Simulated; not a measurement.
# H₂ on a Ti(100) slab cut from the P6_3/mmc phase: a line through a two-coordinate scan, part 3 of 4

One line of a two-coordinate grid on H₂ on a Ti(100) slab cut from the P6_3/mmc phase (12 atoms of substrate and one adsorbate in a 2 × 1 cell): distance H13-H14 is varied, at height of the H2 axis above the plane of Ti11 = 1.73 Å.

DFT PBE, scalar-relativistic, plane waves, PAW. The steps go on from the part before.

## Step 7: Grid point (1.181 Å, 1.73 Å)

File input.yaml:

```yaml
crystal:
  lattice:
    - [5.8763264169, 0.0, 0.0]
    - [0.0, 4.650465418, 0.0]
    - [0.0, 0.0, 23.7842241737]
  atoms:
    - { symbol: Ti, position: [0.0, 0.75, 0.1681787041] }
    - { symbol: Ti, position: [0.5, 0.75, 0.1681787041] }
    - { symbol: Ti, position: [0.25, 0.25, 0.2038399329] }
    - { symbol: Ti, position: [0.75, 0.25, 0.2038399329] }
    - { symbol: Ti, position: [0.25, 0.75, 0.2751623905] }
    - { symbol: Ti, position: [0.75, 0.75, 0.2751623905] }
    - { symbol: Ti, position: [0.0, 0.25, 0.3097469736] }
    - { symbol: Ti, position: [0.5, 0.25, 0.3097469736] }
    - { symbol: Ti, position: [0.0, 0.75, 0.3777037247] }
    - { symbol: Ti, position: [0.5, 0.75, 0.3777037247] }
    - { symbol: Ti, position: [0.25, 0.25, 0.4113745356] }
    - { symbol: Ti, position: [0.75, 0.25, 0.4113745356] }
    - { symbol: H, position: [0.1495120492, 0.25, 0.4841118251] }
    - { symbol: H, position: [0.3504879508, 0.25, 0.4841118251] }
basis:
  ecutwfc: 420
kpoints:
  mp_grid: { grid: [5, 6, 1] }
hamiltonian:
  xc: pbe
  pseudopotentials: { kind: paw, paw: { folder: soft_1 } }
scf:
  occupations: { method: gaussian, width: 0.1 }
output:
  forces: true
  eigenvalues: true
efield:
  axis: 3
  dipole_correction: true
  ramp_width: 0.04
```

Started as:

```console
$ dft run input.yaml --threads 4 --pin off --max-ram 12288MiB --backend cpu --events-out ev --progress --plain --runs-dir out
```

Log:

```text
Warning: RAYON_NUM_THREADS=4 ignored (pool sized by the plan → 4); use --threads N
Engine: dft, aarch64-unknown-linux-gnu
Pseudopotentials: kind: paw
Pseudopotential: Ti, paw, valence charge 12, recommended cutoff 420 eV (normal), <dir>
Pseudopotential: H, paw, valence charge 1, recommended cutoff 420 eV (normal), <dir>
Functional definition: PBE
  parameter kappa = 0.804
  parameter beta = 0.06672455060314922
  exchange = pbe_x(kappa = kappa, mu = beta*pi^2/3)
  correlation = pbe_c(beta = beta)
Crystal: 14 atoms, lattice volume = 649.967 Å³
Basis set: ecut = 420 eV, 12723 PW (Γ), exchange–correlation on 80×64×320 points (8 copies of the dense FFT grid, shifted against one another)
Bands: 88, of which v1, the nominal top of the filled ones, is band 73 counted from 1 (72 counted from 0)
Symmetry: 4 space group operations
Space group: Pmm2 (ITA 25), of the structure as read, at distance tolerance 8.7e-5 Å
k-points: 12 of 30
Non-local potential: Ti, projectors of the file, l = 0: 3, l = 1: 2, l = 2: 3, l = 3: 1
Non-local potential: H, projectors of the file, l = 0: 2, l = 1: 1
PAW form: soft (Blöchl's): semilocal exchange-correlation on the pseudo side does not see the compensation charge
PAW one-centre angular grid: Ti, 590 points (default); XC on 64 Gauss nodes
PAW one-centre angular grid: H, 110 points (default); XC on 64 Gauss nodes
Initial density: superposition of atomic densities (neutral atoms: chi_scale 0, normalization atom)
Initial wavefunctions: pseudopotential atomic-orbital guess
Functional: x = pbe(κ = 0.804, μ = 0.2195149727645171), c = pbe(β = 0.06672455060314922)
SCF iter   1: F=—  HF=-30030.629532 eV  |F-HF|=—  |Δ(HF+E_count)|=         —  Δρ=4.75e-2  dr2=1.32e2  ethr=3.10e-3  p=0.000 e·Å  D=3.14e-7 V/Å  ΔV_dip=-0.00 eV  dr2_dipole=7.20e0  V_vac-E_F(+/−)=8.02/8.02 eV  ⟨swp⟩=10.0  Hψ=4816  notcnv=0
efield: sawtooth ramp at fractional position 0.8061 (placed from the atoms, in the widest stretch of the axis that holds none; the zero of the levels goes with the place), width 0.0400; the density the first Hamiltonian is built on has a dipole p = 0.000 e·Å; the dipole correction subtracts the counter field D = 3.14e-7 V/Å, which shifts the + side's vacuum level by -0.00 eV against the − side's; the planar-averaged density in the ramp window peaks in size at 5.0e-7 e/Å³
preconditioner: auto → LDOS  [metal: Δε(μ)=0.006 eV  Ē_g=2.653 eV  σ=0.100 eV  W_gap=0.04  n_scr=104 (ndim 8)  ℏωp=10.3 eV  f_vac=0.568  D(μ)=18.01/eV (n_scr^D=126)  β→1.0]
SCF iter   2: F=—  HF=-30027.153093 eV  |F-HF|=—  |Δ(HF+E_count)|=    3.48e0  Δρ=5.72e-2  dr2=1.94e2  ethr=3.10e-3  p=-0.608 e·Å  D=-1.69e-1 V/Å  ΔV_dip=4.02 eV  dr2_dipole=4.82e1  V_vac-E_F(+/−)=4.96/0.94 eV  ⟨swp⟩=10.5  Hψ=5251  notcnv=0  defer=38
SCF iter   3: F=—  HF=-30021.290328 eV  |F-HF|=—  |Δ(HF+E_count)|=    5.86e0  Δρ=1.47e-2  dr2=5.79e0  ethr=3.10e-3  p=-0.083 e·Å  D=-2.30e-2 V/Å  ΔV_dip=0.55 eV  dr2_dipole=1.36e0  V_vac-E_F(+/−)=5.45/4.90 eV  ⟨swp⟩=7.8  Hψ=3683  notcnv=0  defer=51
SCF iter   4: F=—  HF=-30021.086068 eV  |F-HF|=—  |Δ(HF+E_count)|=   2.04e-1  Δρ=5.90e-3  dr2=1.15e0  ethr=3.10e-3  p=-0.102 e·Å  D=-2.83e-2 V/Å  ΔV_dip=0.67 eV  dr2_dipole=2.55e-1  V_vac-E_F(+/−)=5.06/4.38 eV  ⟨swp⟩=3.3  Hψ=1445  notcnv=1  defer=44
SCF iter   5: F=—  HF=-30021.057059 eV  |F-HF|=—  |Δ(HF+E_count)|=   2.90e-2  Δρ=2.31e-3  dr2=1.69e-1  ethr=7.84e-4  p=-0.140 e·Å  D=-3.89e-2 V/Å  ΔV_dip=0.93 eV  dr2_dipole=4.79e-2  V_vac-E_F(+/−)=4.78/3.85 eV  ⟨swp⟩=5.8  Hψ=1776  notcnv=0  defer=44
SCF iter   6: F=—  HF=-30021.059837 eV  |F-HF|=—  |Δ(HF+E_count)|=   2.78e-3  Δρ=1.68e-3  dr2=1.22e-1  ethr=1.16e-4  p=-0.143 e·Å  D=-3.99e-2 V/Å  ΔV_dip=0.95 eV  dr2_dipole=3.44e-2  V_vac-E_F(+/−)=4.71/3.76 eV  ⟨swp⟩=2.0  Hψ=1420  notcnv=0  defer=37
SCF iter   7: F=—  HF=-30021.057522 eV  |F-HF|=—  |Δ(HF+E_count)|=   2.31e-3  Δρ=6.26e-4  dr2=1.13e-2  ethr=8.32e-5  p=-0.140 e·Å  D=-3.89e-2 V/Å  ΔV_dip=0.93 eV  dr2_dipole=2.87e-3  V_vac-E_F(+/−)=4.69/3.77 eV  ⟨swp⟩=1.5  Hψ=1074  notcnv=0  defer=36
SCF iter   8: F=—  HF=-30021.057901 eV  |F-HF|=—  |Δ(HF+E_count)|=   3.78e-4  Δρ=1.71e-4  dr2=2.86e-4  ethr=7.74e-6  p=-0.139 e·Å  D=-3.86e-2 V/Å  ΔV_dip=0.92 eV  dr2_dipole=4.96e-7  V_vac-E_F(+/−)=4.69/3.77 eV  ⟨swp⟩=2.1  Hψ=1221  notcnv=0  defer=36
SCF iter   9: F=—  HF=-30021.058066 eV  |F-HF|=—  |Δ(HF+E_count)|=   1.65e-4  Δρ=9.04e-5  dr2=9.32e-5  ethr=1.96e-7  p=-0.140 e·Å  D=-3.90e-2 V/Å  ΔV_dip=0.93 eV  dr2_dipole=1.08e-5  V_vac-E_F(+/−)=4.69/3.76 eV  ⟨swp⟩=3.4  Hψ=1491  notcnv=0  defer=36
SCF iter  10: F=—  HF=-30021.058656 eV  |F-HF|=—  |Δ(HF+E_count)|=   5.91e-4  Δρ=3.75e-5  dr2=1.20e-5  ethr=6.38e-8  p=-0.141 e·Å  D=-3.93e-2 V/Å  ΔV_dip=0.93 eV  dr2_dipole=1.95e-8  V_vac-E_F(+/−)=4.69/3.75 eV  ⟨swp⟩=2.2  Hψ=1377  notcnv=0  defer=36
SCF iter  11: F=—  HF=-30021.058664 eV  |F-HF|=—  |Δ(HF+E_count)|=   8.00e-6  Δρ=2.00e-5  dr2=3.45e-6  ethr=8.24e-9  p=-0.142 e·Å  D=-3.95e-2 V/Å  ΔV_dip=0.94 eV  dr2_dipole=2.04e-7  V_vac-E_F(+/−)=4.69/3.75 eV  ⟨swp⟩=2.7  Hψ=1385  notcnv=0  defer=36
SCF iter  12: F=—  HF=-30021.058665 eV  |F-HF|=—  |Δ(HF+E_count)|=   1.11e-6  Δρ=6.64e-6  dr2=2.64e-7  ethr=2.36e-9  p=-0.142 e·Å  D=-3.95e-2 V/Å  ΔV_dip=0.94 eV  dr2_dipole=4.05e-10  V_vac-E_F(+/−)=4.69/3.75 eV  ⟨swp⟩=2.1  Hψ=1339  notcnv=0  defer=36
SCF iter  13: F=-30021.058666 eV  HF=-30021.058666 eV  |F-HF|=9.24e-8  |Δ(HF+E_count)|=   3.42e-7  Δρ=2.61e-6  dr2=3.79e-8  ethr=6.85e-11  p=-0.142 e·Å  D=-3.95e-2 V/Å  ΔV_dip=0.94 eV  dr2_dipole=7.68e-12  V_vac-E_F(+/−)=4.69/3.75 eV  ⟨swp⟩=22.6  Hψ=5696  notcnv=0
SCF 1 converged in 13 iterations: F = -30021.058666 eV  dr2 = 3.79e-8
SCF converged after 13 iterations
Free energy (F): -30021.058666 eV
Harris-Foulkes:  -30021.058666 eV  (|F-HF|=9.24e-8)
Internal energy: -30020.961600 eV  (E = F + TS)
E sigma→0 (E₀):  -30021.010133 eV
Entropy (-TS):   -0.097065 eV (-6.933 meV/atom)
Fermi energy:    1.526234 eV
Dipole field:    D = -0.039533 V/Å  (p = -0.142000 e·Å, saw-weighted, corrected)
Work function:   Φ+ = 4.6867 eV   Φ− = 3.7464 eV
Levels:          The Fermi level and band energies are counted from a zero that moves with the ramp; work functions are not
--- Per-component energies (eV) ---
  E_band       = -3601.596411
  E_kinetic    = 3393.588166
  E_local      = -142677.079443  (includes V_loc(G=0)·N_el)
  E_nonlocal   = 729.979067
  E_hartree    = 69402.351805
  E_xc         = -1403.726533
  E_vxc        = -1757.581332  (∫ρ·V_xc dr)
  E_paw        = -12508.566823  (= ΣΔE_a)
  E_vpaw       = -2090.769970  (= ΣTr[D̂ρ^β])
  E_aug_tail   = -0.002690  (compensation charges beyond the density's cutoff)
  E_efield     = 0.002807  (sawtooth field / dipole correction)
  E_vefield    = -4.455771  (∫n·V_field dr)
  E_ewald      = 53042.492044
  E_smearing   = -0.097065  (= −TS)
  E_closure    = -0.000000  (closes the sum)
  Σ components = -30021.058666   (vs F -30021.058666, Δ=0.00e0)
--- Forces (eV/Å), atoms counted from 1 ---
  atom   1  Ti    -0.00732696     0.00000000     0.28179274
  atom   2  Ti     0.00732696     0.00000000     0.28179274
  atom   3  Ti     0.00000000     0.00000000     0.11760255
  atom   4  Ti     0.00000000     0.00000000     0.12620167
  atom   5  Ti     0.00000000     0.00000000    -0.36615832
  atom   6  Ti     0.00000000     0.00000000    -0.42407297
  atom   7  Ti    -0.08424026     0.00000000    -0.16418888
  atom   8  Ti     0.08424026     0.00000000    -0.16418888
  atom   9  Ti    -0.10389452     0.00000000    -0.14140394
  atom  10  Ti     0.10389452     0.00000000    -0.14140394
  atom  11  Ti     0.00000000     0.00000000    -0.24199822
  atom  12  Ti     0.00000000     0.00000000     0.99565487
  atom  13  H      0.50978147     0.00000000    -0.07983441
  atom  14  H     -0.50978147     0.00000000    -0.07983441
  max |Σ_I F_I| component: 3.94e-5 eV/Å
--- Band table (eV; the first three rows and the last of 12) ---
  k-point 0: bands = ["-55.4815", "-55.4363", "-55.4060", "-55.2707", "-55.2096", "-55.2040", "-55.1646", "-55.1540", "-55.1540", "-55.1293", "-55.0991", "-54.8886", "-31.9450", "-31.9234", "-31.9210", "-31.9039", "-31.8037", "-31.7996", "-31.7006", "-31.6794", "-31.6674", "-31.6666", "-31.6522", "-31.6252", "-31.6162", "-31.6096", "-31.5872", "-31.5578", "-31.5172", "-31.4946", "-31.4437", "-31.4364", "-31.4359", "-31.3733", "-31.3718", "-31.3711", "-31.3466", "-31.3174", "-31.3098", "-31.2813", "-31.2728", "-31.2662", "-31.2538", "-31.2451", "-31.1942", "-31.1335", "-31.0984", "-31.0125", "-4.5047", "-3.8930", "-2.5799", "-1.2582", "-0.7845", "-0.7800", "-0.7663", "-0.4641", "-0.3499", "-0.3487", "-0.3078", "-0.2559", "-0.0797", "-0.0723", "0.3000", "0.3897", "0.5244", "0.6522", "0.7401", "0.8921", "0.9089", "0.9702", "1.1431", "1.3126", "1.6653", "1.8519", "1.8586", "2.0089", "2.0469", "2.0636", "2.0739", "2.1357", "2.2638", "2.2764", "2.4440", "2.4612", "2.4814", "2.5243", "2.5623", "2.6191"]
  k-point 1: bands = ["-55.4795", "-55.4363", "-55.4044", "-55.2650", "-55.2067", "-55.2065", "-55.1675", "-55.1549", "-55.1503", "-55.1345", "-55.1027", "-54.8896", "-31.9588", "-31.9292", "-31.9203", "-31.8596", "-31.8286", "-31.7825", "-31.7575", "-31.7292", "-31.7239", "-31.6687", "-31.6493", "-31.6472", "-31.5880", "-31.5857", "-31.5543", "-31.5174", "-31.4879", "-31.4854", "-31.4602", "-31.4305", "-31.3933", "-31.3665", "-31.3639", "-31.3545", "-31.3499", "-31.3238", "-31.3158", "-31.2923", "-31.2798", "-31.2573", "-31.2521", "-31.2481", "-31.2028", "-31.1598", "-31.0973", "-31.0131", "-4.3993", "-3.7349", "-2.4188", "-1.2468", "-0.8845", "-0.8723", "-0.8693", "-0.4423", "-0.4322", "-0.4178", "-0.2019", "-0.0880", "-0.0515", "0.2120", "0.2909", "0.3702", "0.6837", "0.7247", "0.7341", "0.7980", "0.8776", "0.9092", "1.2093", "1.2273", "1.5859", "1.7552", "1.9329", "1.9896", "2.0873", "2.1466", "2.1670", "2.2027", "2.2805", "2.3267", "2.3589", "2.3643", "2.4651", "2.5053", "2.5134", "2.5769"]
  k-point 2: bands = ["-55.4752", "-55.4362", "-55.4013", "-55.2497", "-55.2151", "-55.1983", "-55.1755", "-55.1566", "-55.1460", "-55.1403", "-55.1127", "-54.8914", "-31.9727", "-31.9375", "-31.9159", "-31.8669", "-31.8219", "-31.7727", "-31.7653", "-31.7645", "-31.7420", "-31.7305", "-31.7112", "-31.6445", "-31.6196", "-31.5318", "-31.5045", "-31.4687", "-31.4623", "-31.4295", "-31.4118", "-31.4097", "-31.3906", "-31.3719", "-31.3570", "-31.3528", "-31.3358", "-31.3289", "-31.3105", "-31.3096", "-31.2950", "-31.2685", "-31.2531", "-31.2465", "-31.2234", "-31.1964", "-31.0975", "-31.0137", "-4.2291", "-3.1970", "-1.9594", "-1.4123", "-1.1594", "-0.9328", "-0.9137", "-0.5933", "-0.5277", "-0.5245", "-0.2869", "-0.0412", "0.0093", "0.3910", "0.5028", "0.5580", "0.6132", "0.6426", "0.7874", "0.8396", "1.1148", "1.1395", "1.2307", "1.5137", "1.6280", "1.6671", "1.7900", "1.8471", "2.0143", "2.0450", "2.0924", "2.1908", "2.1924", "2.2189", "2.2924", "2.4639", "2.4858", "2.4917", "2.5735", "2.5863"]
  k-point 11: bands = ["-55.4604", "-55.4490", "-55.3990", "-55.2192", "-55.2132", "-55.2034", "-55.1997", "-55.1478", "-55.1424", "-55.1382", "-55.1340", "-54.8928", "-31.9500", "-31.9278", "-31.9276", "-31.7837", "-31.7771", "-31.7552", "-31.7445", "-31.7207", "-31.7175", "-31.7016", "-31.6735", "-31.6660", "-31.6270", "-31.5529", "-31.5250", "-31.5162", "-31.4782", "-31.4553", "-31.4514", "-31.4217", "-31.3961", "-31.3889", "-31.3636", "-31.3508", "-31.3352", "-31.3240", "-31.3083", "-31.3061", "-31.3003", "-31.2892", "-31.2760", "-31.2559", "-31.2475", "-31.2078", "-31.0944", "-31.0363", "-4.0899", "-1.7817", "-1.7283", "-1.2971", "-1.2669", "-0.8980", "-0.8492", "-0.6422", "-0.6078", "-0.1074", "-0.0362", "0.3016", "0.3764", "0.7265", "0.7277", "0.7672", "0.7697", "0.8386", "0.8704", "1.0345", "1.1572", "1.1708", "1.1947", "1.2661", "1.3619", "1.4507", "1.4772", "1.4854", "1.6030", "1.6114", "1.6400", "1.7090", "1.8001", "1.8199", "1.8708", "1.9819", "2.1810", "2.2591", "2.2618", "2.4488"]
```

Run time: 51 s. Hardware: 4 threads of Arm Neoverse N1, shared host; peak memory 1.5 GiB.

From the log: work function 4.69 eV (top face), 3.75 eV (bottom face); dipole along +c -0.142 e·Å per cell.

## Step 8: The run at (1.495 Å, 1.73 Å)

input.yaml, as its differences from that of step 7:

```diff
@@ -18,4 +18,4 @@
     - { symbol: Ti, position: [0.75, 0.25, 0.4113745356] }
-    - { symbol: H, position: [0.1495120492, 0.25, 0.4841118251] }
-    - { symbol: H, position: [0.3504879508, 0.25, 0.4841118251] }
+    - { symbol: H, position: [0.122794677, 0.25, 0.4841118251] }
+    - { symbol: H, position: [0.377205323, 0.25, 0.4841118251] }
 basis:
```

Started as:

```console
$ dft run input.yaml --threads 4 --pin off --max-ram 12288MiB --backend cpu --events-out ev --progress --plain --runs-dir out
```

Log (excerpt; [...] marks lines left out):

```text
[...]
SCF converged after 13 iterations
Free energy (F): -30020.986037 eV
[...]
E sigma→0 (E₀):  -30020.937682 eV
Entropy (-TS):   -0.096709 eV (-6.908 meV/atom)
Fermi energy:    1.340242 eV
Dipole field:    D = -0.061375 V/Å  (p = -0.220457 e·Å, saw-weighted, corrected)
Work function:   Φ+ = 5.2061 eV   Φ− = 3.7463 eV
[...]
  atom   2  Ti     0.00632283     0.00000000     0.27430180
  atom   3  Ti     0.00000000     0.00000000     0.11042335
  atom   4  Ti     0.00000000     0.00000000     0.11024260
  atom   5  Ti     0.00000000     0.00000000    -0.35958674
  atom   6  Ti     0.00000000     0.00000000    -0.42020894
  atom   7  Ti    -0.07783400     0.00000000    -0.11048365
  atom   8  Ti     0.07783400     0.00000000    -0.11048365
[...]
--- Band table (eV; the first three rows and the last of 12) ---
[...]
```

Run time: 51 s. Hardware: 4 threads of Arm Neoverse N1, shared host; peak memory 1.5 GiB.

This gives work function 5.21 eV (top face), 3.75 eV (bottom face); dipole along +c -0.220 e·Å per cell.

## Step 9: Grid point (1.849 Å, 1.73 Å)

input.yaml, as its differences from that of step 8:

```diff
@@ -18,4 +18,4 @@
     - { symbol: Ti, position: [0.75, 0.25, 0.4113745356] }
-    - { symbol: H, position: [0.122794677, 0.25, 0.4841118251] }
-    - { symbol: H, position: [0.377205323, 0.25, 0.4841118251] }
+    - { symbol: H, position: [0.0926738179, 0.25, 0.4841118251] }
+    - { symbol: H, position: [0.4073261821, 0.25, 0.4841118251] }
 basis:
```

Started as:

```console
$ dft run input.yaml --threads 4 --pin off --max-ram 12288MiB --backend cpu --events-out ev --progress --plain --runs-dir out
```

Log (excerpt; [...] marks lines left out):

```text
[...]
SCF converged after 13 iterations
Free energy (F): -30021.058319 eV
[...]
E sigma→0 (E₀):  -30021.011550 eV
Entropy (-TS):   -0.093539 eV (-6.681 meV/atom)
Fermi energy:    1.205518 eV
Dipole field:    D = -0.077073 V/Å  (p = -0.276844 e·Å, saw-weighted, corrected)
Work function:   Φ+ = 5.5805 eV   Φ− = 3.7473 eV
[...]
  atom   2  Ti     0.00511354     0.00000000     0.27177342
  atom   3  Ti     0.00000000     0.00000000     0.09294065
  atom   4  Ti     0.00000000     0.00000000     0.08838691
  atom   5  Ti     0.00000000     0.00000000    -0.35747143
  atom   6  Ti     0.00000000     0.00000000    -0.41105668
  atom   7  Ti    -0.06392116     0.00000000    -0.06988661
  atom   8  Ti     0.06392116     0.00000000    -0.06988661
[...]
--- Band table (eV; the first three rows and the last of 12) ---
[...]
```

Run time: 50 s. Hardware: 4 threads of Arm Neoverse N1, shared host; peak memory 1.5 GiB.

Read from this run: work function 5.58 eV (top face), 3.75 eV (bottom face); dipole along +c -0.277 e·Å per cell.

## Step 10: The run at (2.235 Å, 1.73 Å)

input.yaml, as its differences from that of step 9:

```diff
@@ -18,4 +18,4 @@
     - { symbol: Ti, position: [0.75, 0.25, 0.4113745356] }
-    - { symbol: H, position: [0.0926738179, 0.25, 0.4841118251] }
-    - { symbol: H, position: [0.4073261821, 0.25, 0.4841118251] }
+    - { symbol: H, position: [0.0598301693, 0.25, 0.4841118251] }
+    - { symbol: H, position: [0.4401698307, 0.25, 0.4841118251] }
 basis:
```

Started as:

```console
$ dft run input.yaml --threads 4 --pin off --max-ram 12288MiB --backend cpu --events-out ev --progress --plain --runs-dir out
```

Log (excerpt; [...] marks lines left out):

```text
[...]
SCF converged after 13 iterations
Free energy (F): -30021.182929 eV
[...]
E sigma→0 (E₀):  -30021.137551 eV
Entropy (-TS):   -0.090755 eV (-6.483 meV/atom)
Fermi energy:    1.132069 eV
Dipole field:    D = -0.085589 V/Å  (p = -0.307429 e·Å, saw-weighted, corrected)
Work function:   Φ+ = 5.7841 eV   Φ− = 3.7484 eV
[...]
  atom   2  Ti     0.00336607     0.00000000     0.27107611
  atom   3  Ti     0.00000000     0.00000000     0.07414548
  atom   4  Ti     0.00000000     0.00000000     0.06933098
  atom   5  Ti     0.00000000     0.00000000    -0.36369261
  atom   6  Ti     0.00000000     0.00000000    -0.40190967
  atom   7  Ti    -0.04399793     0.00000000    -0.04452644
  atom   8  Ti     0.04399793     0.00000000    -0.04452644
[...]
--- Band table (eV; the first three rows and the last of 12) ---
[...]
```

It took 52 s on 4 threads of Arm Neoverse N1, shared host; peak memory 1.5 GiB.

Read from this run: work function 5.78 eV (top face), 3.75 eV (bottom face); dipole along +c -0.307 e·Å per cell.

(Part 3 of 4 ends here.)
